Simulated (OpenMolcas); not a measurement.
# Zr³⁺ among point charges: CASSCF and CASPT2 levels and susceptibility

Aim: the splitting of the states of Zr³⁺ in the field of 6 point charges, its lowest levels with spin-orbit coupling and its magnetic susceptibility.

Method: state-averaged CASSCF and CASPT2, spin-orbit coupling by RASSI with atomic mean-field integrals. Code: OpenMolcas 26.06.

## 1. The atom as given

- Species: Zr³⁺ (zirconium, Z = 40, 37 electrons)
- Basis: ANO-RCC-VDZP [6s5p3d1f], 43 functions
- Scalar Hamiltonian: DKH2, point nucleus
- Inactive shells: 1s 2s 2p 3s 3p 3d 4s 4p
- Active space: 1 electron in 5 orbitals (4d)
- Some configurations of this space: 4d
- Orbitals: optimised for each spin and parity, averaged over all roots

The outer shells:

4d
```
4d [↑ ][  ][  ][  ][  ]
```

The ion sits among 6 point charges of -1.7 e arranged as an octahedron (Oh), 1.86 Å from the ion.

Each step is its own input file, run in one work folder so that later steps find the files of earlier ones. Labels, J, g values, rates, χT and fits are worked out afterwards by a script from the matrices that RASSI stores. The input lists half of the charges; inversion (Group=XYZ) makes the rest.

## 2. Basis and integrals

a.inp

```
&GATEWAY
Coord
1

Zr 0.0 0.0 0.0
Basis=ANO-RCC-VDZP
Group=XYZ
NoMove
AngMom=0.0 0.0 0.0
AMFI
XField
3 Angstrom 0
1.860000 0.000000 0.000000 -1.700000
0.000000 1.860000 0.000000 -1.700000
0.000000 0.000000 1.860000 -1.700000
&SEWARD
```

Started as:

```sh
$ OMP_NUM_THREADS=1 MOLCAS_MEM=1689 MOLCAS_PROJECT=a pymolcas a.inp > a.log
```

Standard output:

```text
Basis set label: ZR.ANO-RCC...6S5P3D1F.

      Electronic valence basis set:
      ------------------
      Associated Effective Charge  40.000000 au
      Associated Actual Charge     40.000000 au
      Nuclear Model: Point charge

      Shell  nPrim  nBasis  Cartesian Spherical Contaminant
         s      21       6        X
         p      18       5        X
         d      13       3                 X
         f       6       1                 X
                  Relativistic Douglas-Kroll-Hess integrals:
                    - DKH order of Hamiltonian: 2
                    - DKH order of Properties : 0
                  Atomic mean-field integrals
```

## 3. CASSCF: doublets of even parity, 5 roots

a.inp

```
&RASSCF
FileOrb=start.orb
Symmetry=1
Spin=2
nActEl=1 0 0
Inactive=9 9
Ras2=5 0
CIRoot=5 5 1
SDav=5
CIMx=300
Iter=120 100
PrWF=0.3
OrbListing=Nothing
MaxOrb=0
>>> COPY $Project.JobIph JOB001
```

start.orb holds the contracted functions of the basis, ordered by shell, or the orbitals of the step before.

Standard output, shortened:

```text
[...]
      Number of active orbitals                  5
[...]
      Spin quantum number                      0.5
[...]
      Active orbitals                            5   0
[...]
      Number of CSFs                             5
      Number of root(s) required                 5
[...]
      Convergence after 10 iterations
[...]
      Natural orbitals and occupation numbers for root  1
      sym 1:   1.000000  -0.000000  -0.000000   0.000000   0.000000
      Natural orbitals and occupation numbers for root  2
      sym 1:  -0.000000   0.000000   0.000000   1.000000   0.000000
      Natural orbitals and occupation numbers for root  3
      sym 1:   0.000000   1.000000   0.000000   0.000000   0.000000
::    RASSCF root number  1 Total energy:  -3603.15334510
::    RASSCF root number  2 Total energy:  -3603.15334510
::    RASSCF root number  3 Total energy:  -3603.15334510
::    RASSCF root number  4 Total energy:  -3602.99621948
::    RASSCF root number  5 Total energy:  -3602.99621948
```

## 4. State interaction with spin-orbit coupling

a.inp

```
&RASSI
NrOfJobIphs=1 5
1 2 3 4 5
IphNames
JOB001
EJob
SpinOrbit
DIPRint=1.0
SOCoupling=1000.0
Subsets=2
Property=9
'ANGMOM' 1 'ANGMOM' 2 'ANGMOM' 3 'MLTPL  1' 1 'MLTPL  1' 2 'MLTPL  1' 3
'AMFI' 1 'AMFI' 2 'AMFI' 3
SOProperty=3
'ANGMOM' 1 'ANGMOM' 2 'ANGMOM' 3
```

Started as:

```sh
$ OMP_NUM_THREADS=1 MOLCAS_MEM=1689 MOLCAS_PROJECT=a pymolcas a.inp > a.log
```

Standard output, shortened:

```text
SPIN-FREE ENERGIES:
  (Shifted by EMIN (a.u.) =      -3603.1533451002)
 SF State       Relative EMIN(au)   Rel lowest level(eV)    D:o, cm**(-1)      L_eff
     1             0.0000000000        0.0000000000              0.0000         1.9
     2             0.0000000000        0.0000000000              0.0000         1.9
     3             0.0000000000        0.0000000000              0.0000         1.9
     4             0.1571256183        4.2756058881          34485.0871         1.9
     5             0.1571256183        4.2756058881          34485.0871         1.9
     Dipole printing threshold changed to   1.00000000E+00
Eigenvalues of complex Hamiltonian:
   -----------------------------------
  (Shifted by EMIN (a.u.) =      -3603.1533451002)
 SO State       Relative EMIN(au)   Rel lowest level(eV)    D:o, cm**(-1)     J-value
     1            -0.0006069187        0.0000000000              0.0000         1.6
     2            -0.0006069187        0.0000000000              0.0000         1.6
     3            -0.0006069187        0.0000000000              0.0000         1.2
     4            -0.0006069187        0.0000000000              0.0000         1.2
     5             0.0011609041        0.0481049103            387.9923         1.9
     6             0.0011609041        0.0481049103            387.9923         1.9
     7             0.1571520849        4.2928411826          34624.0992         2.0
     8             0.1571520849        4.2928411826          34624.0992         2.0
     9             0.1571520849        4.2928411826          34624.0992         1.1
    10             0.1571520849        4.2928411826          34624.0992         1.1
Weights of the five most important spin-orbit-free states for each spin-orbit state.
[...]
```

These steps: 1.5 s of run time, 1 thread of Arm Neoverse V2, shared host.

Spin-free states, with their symmetry labels:

```csv
state,degeneracy,E (cm-1),free-ion L (%)
2T2,3,0,D (100)
2E,2,34485,D (100)
```

With spin-orbit coupling:

```
E (cm-1)  Degeneracy  Label  2S+1               g
     0.0           4     Γ8     2                
   388.0           2     Γ7     2  2.00 2.00 2.00
   34624           4     Γ8     2
```

Principal g values are given for doublets only; a zero marks a field direction without first-order Zeeman splitting.

Powder χT (cm³ K/mol): 0.00 at 2 K, 0.01 at 5 K, 0.01 at 10 K, 0.03 at 20 K, 0.07 at 50 K, 0.13 at 100 K, 0.20 at 150 K, 0.26 at 200 K, 0.30 at 250 K, 0.34 at 300 K.

A ligand-field fit to the states below 45000 cm-1 gives 10Dq = 34485 cm-1, the gap between the two states.

## 5. CASPT2: IPEA 0.25, imaginary shift 0.1 (closed shells correlated: 4s 4p)

a.inp

```
>>> COPY JOB001 $Project.JobIph
&CASPT2
Multistate=5 1 2 3 4 5
NoMult
Frozen=8 6
IPEA=0.25
Imaginary=0.1
MaxIter=60
WThr=0.0 0.3 0.05
PrWF=0.5
NoMix
```

Standard output:

```text
Orbital specifications:
      -----------------------

      Symmetry species                           1   2
                                                ag  au
      Frozen orbitals                            8   6
      Inactive orbitals                          1   3
      Active orbitals                            5   0
      Secondary orbitals                         7  13
      Deleted orbitals                           0   0
      Number of basis functions                 21  22
Type of calculation                        SS-CASPT2
      Fock operator                              state-specific
      IPEA shift                                 0.25
      Real shift                                 0.00
      Imaginary shift                            0.10
      The input orbitals will be transformed to quasi-canonical
Reference energy:       -3603.1533451002
      E2 (Non-variational):      -0.1657844282
      Shift correction:          -0.0001124708
      E2 (Variational):          -0.1658968990
      Total energy:           -3603.3192419992
      Residual norm:              0.0000001661
      Reference weight:           0.95999
      Contributions to the CASPT2 correlation energy
      Active & Virtual Only:         -0.0000000045
      One Inactive Excited:          -0.0290748594
      Two Inactive Excited:          -0.1367095643
Reference energy:       -3603.1533451001
      E2 (Non-variational):      -0.1657839589
      Shift correction:          -0.0001124670
      E2 (Variational):          -0.1658964259
      Total energy:           -3603.3192415260
      Residual norm:              0.0000001659
      Reference weight:           0.95999
      Contributions to the CASPT2 correlation energy
      Active & Virtual Only:         -0.0000000045
      One Inactive Excited:          -0.0290747251
      Two Inactive Excited:          -0.1367092294
::    CASPT2 Root  1     Total energy:  -3603.31924200
::    CASPT2 Root  2     Total energy:  -3603.31924153
::    CASPT2 Root  3     Total energy:  -3603.31924153
::    CASPT2 Root  4     Total energy:  -3603.16399481
::    CASPT2 Root  5     Total energy:  -3603.16403779
```

This run took 0.47 s in all on 1 thread of Arm Neoverse V2, shared host.

SS-CASPT2: lowest energy less the reference's lowest, -0.1659 hartree; reference weights 0.959 to 0.960.

States without spin-orbit coupling:

```csv
state,degeneracy,E (cm-1),free-ion L (%)
2T2,3,0,D (100)
2E,2,34068,D (100)
```

With spin-orbit coupling:

| E (cm-1) | Degeneracy | Label | 2S+1 | g |
| --- | --- | --- | --- | --- |
| 0 | 4 | Γ8 | 2 |  |
| 390 | 2 | Γ7 | 2 | 2.00 2.00 2.00 |
| 34210 | 4 | Γ8 | 2 |  |

Powder χT (cm³ K/mol): 0.00 at 2 K, 0.01 at 5 K, 0.01 at 10 K, 0.03 at 20 K, 0.07 at 50 K, 0.13 at 100 K, 0.20 at 150 K, 0.26 at 200 K, 0.30 at 250 K, 0.34 at 300 K.

A ligand-field fit to the states below 45000 cm-1 gives 10Dq = 34068 cm-1, the gap between the two states.

## 6. The methods side by side

A. CASSCF
B. SS-CASPT2, IPEA 0.25, imaginary shift 0.1 (closed shells correlated: 4s 4p)

```csv
method,ground state,first state of that spin (cm-1),first gap with spin-orbit (cm-1),χT at 300 K
A,2T2,2E 34490,388.0,0.34
B,2T2,2E 34070,388.1,0.34
```

## 7. What came out

| quantity | value |
| --- | --- |
| method | SS-CASPT2, IPEA 0.25, imaginary shift 0.1 (closed shells correlated: 4s 4p) |
| spin-free ground state | 2T2, 3-fold in its orbital part |
| first state of the same spin within the active space | 2E at 34100 cm⁻¹ |
| lowest level | 4-fold Γ8 |
| next level | 388.1 cm⁻¹ |
| χT at 300 K | 0.34 cm³ K/mol |
| effective moment at 300 K | 1.66 μB |

Cost by method:

```csv
method,time of its own steps,time with the reference
A. CASSCF,1.5 s,1.5 s
"B. SS-CASPT2, IPEA 0.25, imaginary shift 0.1, +4s 4p",0.47 s,2 s
```

Times are of one thread on a shared host.

The spin-free ground state (2T2) comes to 100 % from free-ion D terms and keeps the highest spin of the shell. χT at 300 K is 0.34, against 0.38 cm³ K/mol for the spin alone, so orbital moment lowers it. A ligand-field fit to the states below 45000 cm-1 gives 10Dq = 34068 cm-1, the gap between the two states. The field of point charges can differ much from that of real complexes. Point charges carry no covalency, so the field is a model and not that of real ligands.
